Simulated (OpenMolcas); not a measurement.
# Pa³⁺ among point charges: CASSCF levels and susceptibility

Aim: the splitting of the states of Pa³⁺ in the field of 7 point charges, its lowest levels with spin-orbit coupling and its magnetic susceptibility.

Method: state-averaged CASSCF, spin-orbit coupling by RASSI with atomic mean-field integrals. Code: OpenMolcas 26.06.

## Step 1: The atom as given

```
Species                           : Pa³⁺ (protactinium, Z = 91, 88 electrons)
Basis                             : ANO-RCC-VDZP [8s7p5d3f1g], 84 functions
Scalar Hamiltonian                : DKH2, point nucleus
Inactive shells                   : 1s 2s 2p 3s 3p 3d 4s 4p 4d 4f 5s 5p 5d 6s 6p
Active space                      : 2 electrons in 7 orbitals (5f)
Some configurations of this space : 5f2
Orbitals                          : optimised for the highest spin of each parity, averaged over all roots
```

The outer shells:

5f2
```
5f [↑ ][↑ ][  ][  ][  ][  ][  ]
```

The ion sits among 7 point charges of -0.5 e arranged as a pentagonal bipyramid (D5h), 3.17 Å from the ion, with the axial distance 3.297 Å.

Each step is its own input file, run in one work folder so that later steps find the files of earlier ones. Labels, J, g values, rates, χT and fits are worked out afterwards by a script from the matrices that RASSI stores.

## Step 2: Basis and integrals

a.inp reads:

```
&GATEWAY
Coord
1

Pa 0.0 0.0 0.0
Basis=ANO-RCC-VDZP
Group=NoSym
NoMove
AngMom=0.0 0.0 0.0
AMFI
XField
7 Angstrom 0
3.170000 0.000000 0.000000 -0.500000
0.979584 3.014849 0.000000 -0.500000
-2.564584 1.863279 0.000000 -0.500000
-2.564584 -1.863279 0.000000 -0.500000
0.979584 -3.014849 0.000000 -0.500000
0.000000 0.000000 3.296800 -0.500000
0.000000 0.000000 -3.296800 -0.500000
&SEWARD
```

Run with:

```console
OMP_NUM_THREADS=1 MOLCAS_MEM=2252 MOLCAS_PROJECT=a pymolcas a.inp > a.log
```

The program printed:

```text
Basis set label: PA.ANO-RCC...8S7P5D3F1G.

      Electronic valence basis set:
      ------------------
      Associated Effective Charge  91.000000 au
      Associated Actual Charge     91.000000 au
      Nuclear Model: Point charge

      Shell  nPrim  nBasis  Cartesian Spherical Contaminant
         s      27       8        X
         p      24       7        X
         d      18       5                 X
         f      14       3                 X
         g       6       1                 X
                  Relativistic Douglas-Kroll-Hess integrals:
                    - DKH order of Hamiltonian: 2
                    - DKH order of Properties : 0
                  Atomic mean-field integrals
```

## Step 3: CASSCF: triplets, 21 roots

a.inp reads:

```
&RASSCF
FileOrb=start.orb
Symmetry=1
Spin=3
nActEl=2 0 0
Inactive=43
Ras2=7
CIRoot=21 21 1
SDav=21
CIMx=300
Iter=120 100
PrWF=0.3
OrbListing=Nothing
MaxOrb=0
>>> COPY $Project.JobIph JOB001
```

Run with:

```console
OMP_NUM_THREADS=1 MOLCAS_MEM=2252 MOLCAS_PROJECT=a pymolcas a.inp > a.log
```

start.orb holds the contracted functions of the basis, ordered by shell, or the orbitals of the step before.

The program printed (excerpt; [...] marks lines left out):

```text
[...]
      Number of active orbitals                  7
[...]
      Spin quantum number                      1.0
[...]
      Active orbitals                            7
[...]
      Number of CSFs                            21
      Number of root(s) required                21
[...]
      Convergence after 12 iterations
[...]
      Natural orbitals and occupation numbers for root  1
      sym 1:   0.019260   0.371613   0.609126  -0.000000   0.609126   0.371613   0.019260
      Natural orbitals and occupation numbers for root  2
      sym 1:   0.000000   0.603355   0.375283   0.375283   0.603355   0.021363   0.021363
      Natural orbitals and occupation numbers for root  3
      sym 1:   0.021363   0.603355   0.603355   0.021363   0.375282   0.375282  -0.000000
::    RASSCF root number  1 Total energy: -27178.22955287
::    RASSCF root number  2 Total energy: -27178.22936414
::    RASSCF root number  3 Total energy: -27178.22936414
[...]
::    RASSCF root number 18 Total energy: -27178.20965171
::    RASSCF root number 19 Total energy: -27178.14288126
::    RASSCF root number 20 Total energy: -27178.14288125
::    RASSCF root number 21 Total energy: -27178.14093243
```

## Step 4: Reference wave functions, singlets, 28 roots

a.inp reads:

```
&RASSCF
FileOrb=start.orb
Symmetry=1
Spin=1
nActEl=2 0 0
Inactive=43
Ras2=7
CIRoot=28 28 1
SDav=28
CIMx=300
Iter=120 100
PrWF=0.3
OrbListing=Nothing
MaxOrb=0
CIOnly
>>> COPY $Project.JobIph JOB002
```

Run with:

```console
OMP_NUM_THREADS=1 MOLCAS_MEM=2252 MOLCAS_PROJECT=a pymolcas a.inp > a.log
```

The program printed (excerpt; [...] marks lines left out):

```text
[...]
      Number of active orbitals                  7
[...]
      Spin quantum number                      0.0
[...]
      Active orbitals                            7
[...]
      Number of CSFs                            28
      Number of root(s) required                28
[...]
      Natural orbitals and occupation numbers for root  1
      sym 1:   0.642190   0.106013   0.014073   0.475448   0.014073   0.642190   0.106013
      Natural orbitals and occupation numbers for root  2
      sym 1:   0.069876   0.530383   0.399741   0.069876  -0.000000   0.530383   0.399741
      Natural orbitals and occupation numbers for root  3
      sym 1:   0.530383  -0.000000   0.399741   0.069876   0.530383   0.399741   0.069876
::    RASSCF root number  1 Total energy: -27178.20697815
::    RASSCF root number  2 Total energy: -27178.20679611
::    RASSCF root number  3 Total energy: -27178.20679611
[...]
::    RASSCF root number 25 Total energy: -27178.14788441
::    RASSCF root number 26 Total energy: -27178.14576893
::    RASSCF root number 27 Total energy: -27178.14576893
::    RASSCF root number 28 Total energy: -27178.03159971
```

CIOnly: the orbitals of an earlier block are kept, and only the CI is solved.

## Step 5: RASSI: spin-orbit coupling between the states

a.inp reads:

```
&RASSI
NrOfJobIphs=2 21 28
1 2 3 4 5 6 7 8 9 10 11 12 13 14 15 16 17 18 19 20 21
1 2 3 4 5 6 7 8 9 10 11 12 13 14 15 16 17 18 19 20 21 22 23 24 25 26 27
28
IphNames
JOB001
JOB002
EJob
SpinOrbit
DIPRint=1.0
SOCoupling=1000.0
Subsets=2
Property=9
'ANGMOM' 1 'ANGMOM' 2 'ANGMOM' 3 'MLTPL  1' 1 'MLTPL  1' 2 'MLTPL  1' 3
'AMFI' 1 'AMFI' 2 'AMFI' 3
SOProperty=3
'ANGMOM' 1 'ANGMOM' 2 'ANGMOM' 3
```

Run with:

```console
OMP_NUM_THREADS=1 MOLCAS_MEM=2252 MOLCAS_PROJECT=a pymolcas a.inp > a.log
```

The program printed (excerpt; [...] marks lines left out):

```text
SPIN-FREE ENERGIES:
  (Shifted by EMIN (a.u.) =     -27178.2295528660)
 SF State       Relative EMIN(au)   Rel lowest level(eV)    D:o, cm**(-1)      L_eff
     1             0.0000000000        0.0000000000              0.0000         5.0
     2             0.0001887276        0.0051355392             41.4209         5.0
     3             0.0001887276        0.0051355392             41.4209         5.0
     4             0.0006830514        0.0185867763            149.9125         5.0
     5             0.0006830514        0.0185867763            149.9125         5.0
     6             0.0012997454        0.0353678729            285.2611         5.0
     7             0.0012997454        0.0353678729            285.2611         5.0
     8             0.0016711025        0.0454730147            366.7646         5.0
     9             0.0016735335        0.0455391676            367.2982         5.0
    10             0.0018090770        0.0492274942            397.0465         5.0
[...]
Eigenvalues of complex Hamiltonian:
   -----------------------------------
  (Shifted by EMIN (a.u.) =     -27178.2295528660)
 SO State       Relative EMIN(au)   Rel lowest level(eV)    D:o, cm**(-1)     J-value
     1            -0.0263275116        0.0000000000              0.0000         4.0
     2            -0.0261032730        0.0061018443             49.2147         3.9
     3            -0.0261032728        0.0061018495             49.2147         3.9
     4            -0.0255414644        0.0213894349            172.5174         3.5
     5            -0.0255414644        0.0213894350            172.5174         3.5
     6            -0.0249298743        0.0380316496            306.7459         2.9
     7            -0.0249298743        0.0380316496            306.7459         2.9
     8            -0.0248765260        0.0394833286            318.4545         1.6
     9            -0.0248765260        0.0394833285            318.4545         1.6
    10            -0.0035331805        0.6202653476           5002.7774         5.0
    11            -0.0034145258        0.6234941077           5028.8191         4.9
[...]
```

Time for these steps: 19 s (1 thread, shared host).

States without spin-orbit coupling:

```csv
state,degeneracy,E (cm-1),free-ion L (%)
triplet,1,0,H (100)
triplet,2,41,H (100)
triplet,2,150,H (100)
triplet,2,285,H (100)
triplet,1,367,H (100)
triplet,1,367,H (100)
triplet,2,397,H (100)
triplet,2,4230,F (100)
triplet,1,4243,F (100)
triplet,2,4301,F (100)
triplet,2,4368,F (100)
singlet,1,4955,G (100)
singlet,2,4995,G (100)
singlet,2,5092,G (100)
singlet,2,5136,G (100)
singlet,2,5187,G (100)
singlet,2,14671,D (100)
singlet,2,14679,D (100)
singlet,1,14959,D (100)
singlet,2,17588,I (100)
singlet,2,17600,I (100)
singlet,2,17605,I (100)
singlet,1,17609,I (100)
singlet,2,17696,I (100)
```

With spin-orbit coupling:

| E (cm-1) | Degeneracy | 2S+1 | J | abs mJ (%) | g |
| --- | --- | --- | --- | --- | --- |
| 0.0 | 1 | 3 | 4.00 | 0 (100) |  |
| 49.2 | 2 | 3 | 4.00 | 1 (100) | 0.00 0.00 1.67 |
| 172.5 | 2 | 3 | 4.00 | 2 (100) | 0.00 0.00 3.31 |
| 306.7 | 2 | 3 | 4.00 | 3 (100) | 0.00 0.00 4.94 |
| 318.5 | 2 | 3 | 4.00 | 4 (100) | 0.00 0.00 6.55 |
| 5003 | 1 | 3 | 5.00 | 0 (100) |  |
| 5029 | 2 | 3 | 4.99 | 1 (100) | 0.00 0.00 2.06 |
| 5103 | 2 | 3 | 4.96 | 2 (100) | 0.00 0.00 4.11 |
| 5221 | 2 | 3 | 5.00 | 3 (100) | 0.00 0.00 6.21 |
| 5317 | 2 | 3 | 5.00 | 4 (100) | 0.00 0.00 8.27 |
| 5336 | 1 | 3 | 5.00 | 5 (100) |  |
| 5336 | 1 | 3 | 5.00 | 5 (100) |  |
| 5644 | 2 | 3 | 2.09 | 2 (100) | 0.00 0.00 2.77 |
| 5675 | 1 | 3 | 2.00 | 0 (100) |  |
| 5690 | 2 | 3 | 2.03 | 1 (100) | 0.00 0.00 1.43 |
| 9008 | 1 | 1 | 4.03 | 0 (100) |  |
| 9032 | 2 | 3 | 4.03 | 1 (100) | 0.00 0.00 2.34 |
| 9085 | 2 | 3 | 3.84 | 3 (100) | 0.00 0.00 6.06 |
| 9095 | 2 | 3 | 4.08 | 2 (100) | 0.00 0.00 4.31 |
| 9100 | 2 | 3 | 4.07 | 4 (100) | 0.00 0.00 8.78 |
| 9251 | 1 | 3 | 3.00 | 0 (100) |  |
| 9254 | 2 | 3 | 3.06 | 1 (100) | 0.00 0.00 2.01 |
| 9264 | 2 | 3 | 3.06 | 2 (100) | 0.00 0.00 4.48 |
| 9277 | 2 | 3 | 3.34 | 3 (100) | 0.00 0.00 7.04 |

The table of states holds 24 of 30 computed; the rest, higher up, is left out. Principal g values are given for doublets only; a zero marks a field direction without first-order Zeeman splitting.

Powder χT (cm³ K/mol): 0.09 at 2 K, 0.24 at 5 K, 0.47 at 10 K, 0.88 at 20 K, 1.36 at 50 K, 1.54 at 100 K, 1.60 at 150 K, 1.63 at 200 K, 1.65 at 250 K, 1.66 at 300 K.

Stevens parameters of the J = 4 multiplet, 318 cm⁻¹ wide (cm⁻¹): B20 = 6.383e+00, B40 = -5.724e-02, B60 = -7.717e-05.

Orbitals of the lowest block (energies include the constant potential of the surroundings):

```csv
shell,space,energy (hartree),mean occupation,⟨r²⟩ (bohr²)
1s,inactive,-4149.7518,2.000,0.000241
2s,inactive,-780.3476,2.000,0.00396
2p,inactive,-657.0475,6.000,0.00350
3s,inactive,-199.5739,2.000,0.0258
3p,inactive,-164.5668,6.000,0.0273
3d,inactive,-131.0282,10.000,0.0230
4s,inactive,-52.3034,2.000,0.120
4p,inactive,-40.6078,6.000,0.138
4d,inactive,-27.7729,10.000,0.152
4f,inactive,-14.3179,14.000,0.153
5s,inactive,-12.2060,2.000,0.528
5p,inactive,-8.4935,6.000,0.661
5d,inactive,-4.1564,10.000,0.938
5f,RAS2,,2.000,2.62
6s,inactive,-2.2644,2.000,2.62
6p,inactive,-1.2558,6.000,3.73
```

## Step 6: What came out

| quantity | value |
| --- | --- |
| method | CASSCF |
| spin-free ground state | triplet, 1-fold in its orbital part |
| first state of the same spin within the active space | triplet at 41.4 cm⁻¹ |
| lowest level | 1-fold |
| next level | 49.2 cm⁻¹ |
| χT at 300 K | 1.66 cm³ K/mol |
| effective moment at 300 K | 3.65 μB |

**Reading.** The spin-free ground state (triplet) comes to 100 % from free-ion H terms and keeps the highest spin of the shell. The singlets rest on orbitals optimised for another spin in at least one step, which raises them against the optimised states. Point charges carry no covalency, so the field is a model and not that of real ligands.

Timing: the OpenMolcas run behind this took 19 s (wall time) on one thread (processor not recorded).
